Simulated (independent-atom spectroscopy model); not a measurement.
**Characterising KB6H6 on paper**

Ahead of a measurement on KB6H6, estimate its thin-foil X-ray spectrum, its electron mean free paths, its X-ray refractive index and its attenuation of X-rays.

Method: independent atoms, textbook formulas over atomic cross sections; no chemical shifts or fine structure; level and line energies, yields and scattering factors come from tables; computed with independent-atom spectroscopy model, version 2.

## Step 1: The sample

```
formula          : KB6H6
density          : 1.249 g/cm³ (from a DFT-relaxed cell)
molar mass       : 110.01 g/mol
atoms per volume : 88.9 per nm³
```

```tsv
element	atoms (%)	mass (%)
K	7.7	35.5
B	46.2	59.0
H	46.2	5.5
```

## Step 2: Thin-foil X-ray spectrum

Model: thin-foil X-ray emission: photons = atoms x relativistic binary-encounter-Bethe cross section (averaged denominator) with Coster-Kronig feeding x tabulated yield and branching; no absorption or detector response; main K, L (from Ca) and M (from Gd) lines over 0.5 percent, close pairs merged.

Input values:

```json
{
  "elements": ["K", "B", "H"],
  "counts": [1, 6, 6],
  "density": 1.249,
  "beam_energy": 100.0,
  "range_end": 10
}
```

Units: density in g/cm³, beam_energy in keV, range_end in keV.

The script writes no log. Its result record:

```text
{
  "status": "converged",
  "line_element": ["B", "K", "K"],
  "line_name": ["Ka1+2", "Ka1+2", "Kb1+3"],
  "line_energy [keV]": [0.1833, 3.3129, 3.5896],
  "line_intensity [% of strongest]": [100.0, 50.652, 5.8572]
}
```

Spectrum (EDX); heights are relative areas.

```
B Kα1+2 0.1833       100 ################################
 K Kα1+2 3.313      50.7 ################
 K Kβ1+3 3.590      5.86 ##
```
(% of the strongest)

## Step 3: Electron mean free paths

Model: electron mean free paths: inelastic by TPP-2M with the stated gap parameter, elastic and transport from Dirac partial-wave cross sections of free atoms, attenuation length as the inelastic path times 1 - 0.738 albedo.

Input values:

```json
{
  "elements": ["K", "B", "H"],
  "counts": [1, 6, 6],
  "density": 1.249,
  "electron_energy": [179.0, 300.0, 700.0, 1000.0, 1200.0, 1400.0, 1710.0, 5000.0],
  "valence_electrons": 25,
  "tpp_gap_parameter": 0.0
}
```

Units: density in g/cm³, electron_energy in eV, tpp_gap_parameter in eV.

The script writes no log. Its result record:

```text
{
  "status": "converged",
  "inelastic [nm]": [0.74805, 1.0522, 1.9676, 2.6021, 3.0097, 3.4079, 4.0102, 9.824],
  "elastic [nm]": [0.7842, 1.1303, 2.154, 2.8698, 3.3378, 3.7906, 4.4815, 11.312],
  "transport [nm]": [3.1344, 6.2774, 21.943, 38.213, 51.107, 65.315, 90.156, 536.34],
  "albedo": [0.19267, 0.14355, 0.082289, 0.063754, 0.055615, 0.049589, 0.042586, 0.017987],
  "attenuation_length [nm]": [0.64168, 0.94073, 1.8481, 2.4797, 2.8862, 3.2832, 3.8841, 9.6936],
  "plasmon_energy [eV]": 15.343
}
```

```tsv
energy (eV)	inelastic (nm)	elastic (nm)	transport (nm)	3 × attenuation length (nm)
179.0	0.748	0.784	3.13	1.93
300.0	1.05	1.13	6.28	2.82
700.0	1.97	2.15	21.9	5.54
1000	2.60	2.87	38.2	7.44
1200	3.01	3.34	51.1	8.66
1400	3.41	3.79	65.3	9.85
1710	4.01	4.48	90.2	11.7
5000	9.82	11.3	536	29.1
```

## Step 4: δ and β against photon energy

Model: refractive index n = 1 - delta + i beta from Henke atomic scattering factors, independent atoms (rough under about 100 eV); 1/e length of the intensity, critical angle sqrt(2 delta) where beta is under 0.3 delta.

Input values:

```json
{
  "elements": ["K", "B", "H"],
  "counts": [1, 6, 6],
  "density": 1.249,
  "photon_energy": [60.7, 68.3, 91.84, 277.0, 752.0, 2940.0, 2984.3, 4510.8, 5414.7, 8047.8, 9251.7]
}
```

Units: density in g/cm³, photon_energy in eV.

The script writes no log. Its result record:

```text
{
  "status": "converged",
  "delta": [0.041974, 0.032302, 0.017527, 0.0021509, 0.00046858, 2.9198e-05, 2.8298e-05, 1.2668e-05, 8.8822e-06, 4.037e-06, 3.0524e-06],
  "beta": [0.0057722, 0.0045534, 0.0025334, 0.0010619, 7.4481e-05, 4.748e-07, 4.4838e-07, 7.1792e-07, 3.6411e-07, 8.2124e-08, 4.7892e-08],
  "attenuation_length [um]": [0.28159, 0.31725, 0.42405, 0.33541, 1.7615, 70.681, 73.735, 30.467, 50.044, 149.28, 222.67],
  "critical_angle [deg]": [16.601, 14.563, 10.727, "-", 1.754, 0.43784, 0.43104, 0.2884, 0.24149, 0.1628, 0.14157],
  "electron_density [1/A^3]": 0.37601
}
```

As a table, with the wavelength and the ratio β/δ:

```tsv
energy (eV)	λ (nm)	δ	β	β/δ	1/e length (μm)
60.700	20.43	0.0420	0.00577	0.14	0.282
68.300	18.15	0.0323	0.00455	0.14	0.317
91.840	13.50	0.0175	0.00253	0.14	0.424
277.00	4.476	0.00215	0.00106	0.49	0.335
752.00	1.649	4.69e-04	7.45e-05	0.16	1.76
2940.0	0.4217	2.92e-05	4.75e-07	0.016	70.7
2984.3	0.4155	2.83e-05	4.48e-07	0.016	73.7
4510.8	0.2749	1.27e-05	7.18e-07	0.057	30.5
5414.7	0.2290	8.88e-06	3.64e-07	0.041	50.0
8047.8	0.1541	4.04e-06	8.21e-08	0.020	149
9251.7	0.1340	3.05e-06	4.79e-08	0.016	223
```

## Step 5: Mass attenuation

Model: mass attenuation by the mixture rule over the Elam, Ravel and Sieber tables (photoabsorption, coherent and incoherent scattering); narrow-beam half-value layer.

Input values:

```json
{
  "elements": ["K", "B", "H"],
  "counts": [1, 6, 6],
  "density": 1.249,
  "photon_energy": [6.07, 8.048, 17.48, 24.6, 30, 50, 59.54, 150, 219.0, 356]
}
```

Units: density in g/cm³, photon_energy in keV.

The script writes no log. Its result record:

```text
{
  "status": "converged",
  "mass_attenuation [cm^2/g]": [113.58, 52.731, 5.9663, 2.2997, 1.354, 0.42506, 0.31678, 0.14413, 0.12263, 0.10096],
  "half_value_layer [mm]": [0.048863, 0.10524, 0.93017, 2.4132, 4.0986, 13.056, 17.519, 38.504, 45.257, 54.967],
  "photo_share [%]": [99.373, 98.894, 94.343, 88.25, 82.103, 54.163, 42.129, 5.0444, 1.8262, 0.52089],
  "coherent_share [%]": [0.53144, 0.87537, 3.1152, 4.8297, 5.9903, 8.2406, 8.1857, 3.2712, 1.8538, 0.86848],
  "incoherent_share [%]": [0.095574, 0.23081, 2.5421, 6.9201, 11.907, 37.596, 49.686, 91.684, 96.32, 98.611]
}
```

With the share that passes 1 mm:

```tsv
energy (keV)	μ/ρ (cm²/g)	μ (1/cm)	half-value layer (mm)	through 1 mm
6.070	114	142	0.0489	6.9e-07
8.048	52.7	65.9	0.105	0.0014
17.48	5.97	7.45	0.930	0.47
24.60	2.30	2.87	2.41	0.75
30.00	1.35	1.69	4.10	0.84
50.00	0.425	0.531	13.1	0.95
59.54	0.317	0.396	17.5	0.96
150.0	0.144	0.180	38.5	0.98
219.0	0.123	0.153	45.3	0.98
356.0	0.101	0.126	55.0	0.99
```

## Step 6: Results

| quantity | value |
| --- | --- |
| strongest thin-foil line | B Kα1+2, 0.1833 keV |
| inelastic path at 1000 eV | 2.60 nm |
| attenuation length there | 2.48 nm |
| free-electron plasmon energy | 15.3 eV |
| δ, β at 9251.7 eV | 3.05e-06, 4.79e-08 |
| 1/e length at 9251.7 eV | 223 μm |
| critical angle there | 0.142° |
| half-value layer at 6.070 and 356.0 keV | 0.0489 and 55.0 mm |

In words: In the thin-foil spectrum the strongest is B Kα1+2 at 0.1833 keV; B gives 64 % of the summed signal with 46 % of the atoms. H shows nothing within the model's range and threshold. At 1000 eV, 95 % of a signal at normal exit comes from the top 7.4 nm (three attenuation lengths). Above that the inelastic path grows about as energy to the power 0.83. With the gap parameter at zero the paths are too short if the compound is an insulator. An edge falls between 2984 and 4511 eV, where β grows with energy instead of falling. Compton scattering overtakes photoabsorption between 50.00 and 59.54 keV. Independent atoms give no chemical shifts, near-edge structure or detector effects.
